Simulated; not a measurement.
Program: an electronic-structure code.

input.yaml

```yaml
accuracy: low
crystal:
  lattice:
    - [0.0, 9.174, 5.449]
    - [5.138, 0.0, 5.449]
    - [5.138, 9.174, 0.0]
  atoms:
    - { symbol: Ti, position: [0.44491307, 0.45257284, 0.67753094] }
    - { symbol: Ti, position: [0.93009124, 0.17401055, 0.46512181] }
    - { symbol: Ti, position: [0.18750722, 0.42328777, 0.43800376] }
    - { symbol: Ti, position: [0.45086523, 0.95270705, 0.42459427] }
    - { symbol: Ti, position: [0.0508021, 0.05714985, 0.81766477], spin: 0.05 }
    - { symbol: Ti, position: [0.5817059, 0.31492659, 0.05054939] }
    - { symbol: Ti, position: [0.31704975, 0.07794743, 0.05556373] }
    - { symbol: Ti, position: [0.07480608, 0.56938783, 0.05711528], spin: 0.21 }
    - { symbol: O, position: [0.03621885, 0.82511196, 0.9675421] }
    - { symbol: O, position: [0.16421144, 0.98205973, 0.32778852] }
    - { symbol: O, position: [0.48463541, 0.1638222, 0.02395526] }
    - { symbol: O, position: [0.32575112, 0.02458515, 0.66506179] }
    - { symbol: O, position: [0.47895874, 0.67349096, 0.50833142] }
    - { symbol: O, position: [0.33765495, 0.51306254, 0.17272246] }
    - { symbol: O, position: [0.01507019, 0.33272851, 0.48183393] }
    - { symbol: O, position: [0.17993505, 0.47215586, 0.82759964] }
    - { symbol: O, position: [0.34213009, 0.55176288, 0.89196864] }
    - { symbol: O, position: [0.71919016, 0.39045626, 0.54464336] }
    - { symbol: O, position: [0.4037601, 0.2122461, 0.32995367] }
    - { symbol: O, position: [0.54700187, 0.84229841, 0.21455232] }
    - { symbol: O, position: [0.1677059, 0.94401189, 0.60123253] }
    - { symbol: O, position: [0.78920468, 0.10019043, 0.94349624] }
    - { symbol: O, position: [0.09428361, 0.28539627, 0.17001445] }
    - { symbol: O, position: [0.94396428, 0.64995107, 0.29371815] }
    - { symbol: Ti, position: [0.95707024, 0.91059042, 0.17621195], spin: 0.27 }
    - { symbol: Ti, position: [0.42430766, 0.68200455, 0.954084] }
    - { symbol: Ti, position: [0.67763524, 0.92688817, 0.94890789] }
    - { symbol: Ti, position: [0.96132148, 0.45859896, 0.89726527] }
    - { symbol: Ti, position: [0.54124631, 0.5782045, 0.30863961] }
    - { symbol: Ti, position: [0.07983851, 0.8168689, 0.55279555] }
    - { symbol: Ti, position: [0.81729737, 0.57591371, 0.5587663] }
    - { symbol: Ti, position: [0.54144306, 0.03692283, 0.59701663] }
    - { symbol: O, position: [0.52858959, 0.32790454, 0.47725363] }
    - { symbol: O, position: [0.66256474, 0.48091997, 0.82819596] }
    - { symbol: O, position: [0.98495673, 0.66092947, 0.52602602] }
    - { symbol: O, position: [0.83216568, 0.55829626, 0.14400954] }
    - { symbol: O, position: [0.97255888, 0.17801784, 0.01673769] }
    - { symbol: O, position: [0.83657645, 0.01173719, 0.67958666] }
    - { symbol: O, position: [0.51471094, 0.83765785, 0.9747555] }
    - { symbol: O, position: [0.67467685, 0.97364899, 0.34073948] }
    - { symbol: O, position: [0.83256084, 0.03082212, 0.41666722] }
    - { symbol: O, position: [0.21175796, 0.89690649, 0.05613802] }
    - { symbol: O, position: [0.8990081, 0.7137234, 0.82930808] }
    - { symbol: O, position: [0.0634471, 0.33358019, 0.70372717] }
    - { symbol: O, position: [0.6725932, 0.44589947, 0.09751141] }
    - { symbol: O, position: [0.28804968, 0.60113358, 0.44209921] }
    - { symbol: O, position: [0.5967444, 0.78185902, 0.67201248] }
    - { symbol: O, position: [0.44058857, 0.1677944, 0.78986072] }
    - { symbol: In, position: [0.8292817, 0.28631285, 0.2681008] }
magnetization:
  spin_polarized: true
basis:
  ecutwfc: 420.0
kpoints:
  mp_grid: { grid: [1, 1, 1] }
hamiltonian:
  xc: pbesol
  pseudopotentials: { kind: paw, paw: { folder: soft_1 } }
scf:
  occupations: { method: fermi_dirac, width: 0.05 }
  lower_state_search: "off"
  max_iter: 85
md:
  timestep: 1
  n_steps: 25
  ensemble: berendsen
  temperature: 840.0
  initial_velocities: maxwell_boltzmann
  seed: 864190
  nose_hoover: { tau: 200.0, chain_length: 1 }
```

Launched with:

```bash
$ dft run input.yaml --threads 4 --pin off --max-ram 10240MiB --backend cpu --events-out ev --progress --plain --runs-dir out
```

**Question.** Does this input run?

**Answer.** The program refused the input.

```
Error: YAML parse error: error: line 73 column 13: unknown variant `berendsen`, expected one of nve, nve_milne, nvt_langevin, nvt_nose_hoover, npt_langevin
  --> <input>:73:13
   |
71 |   timestep: 1
72 |   n_steps: 25
73 |   ensemble: berendsen
   |             ^ unknown variant `berendsen`, expected one of nve, nve_milne, nvt_langevin, nvt_nose_hoover, npt_langevin
74 |   temperature: 840.0
75 |   initial_velocities: maxwell_boltzmann
```

Timing: the PBEsol dynamics run behind this (49 atoms in its input) lasted 0.02 s of wall time on 4 threads of Arm Neoverse V1. The host was shared, and the program was a development build.
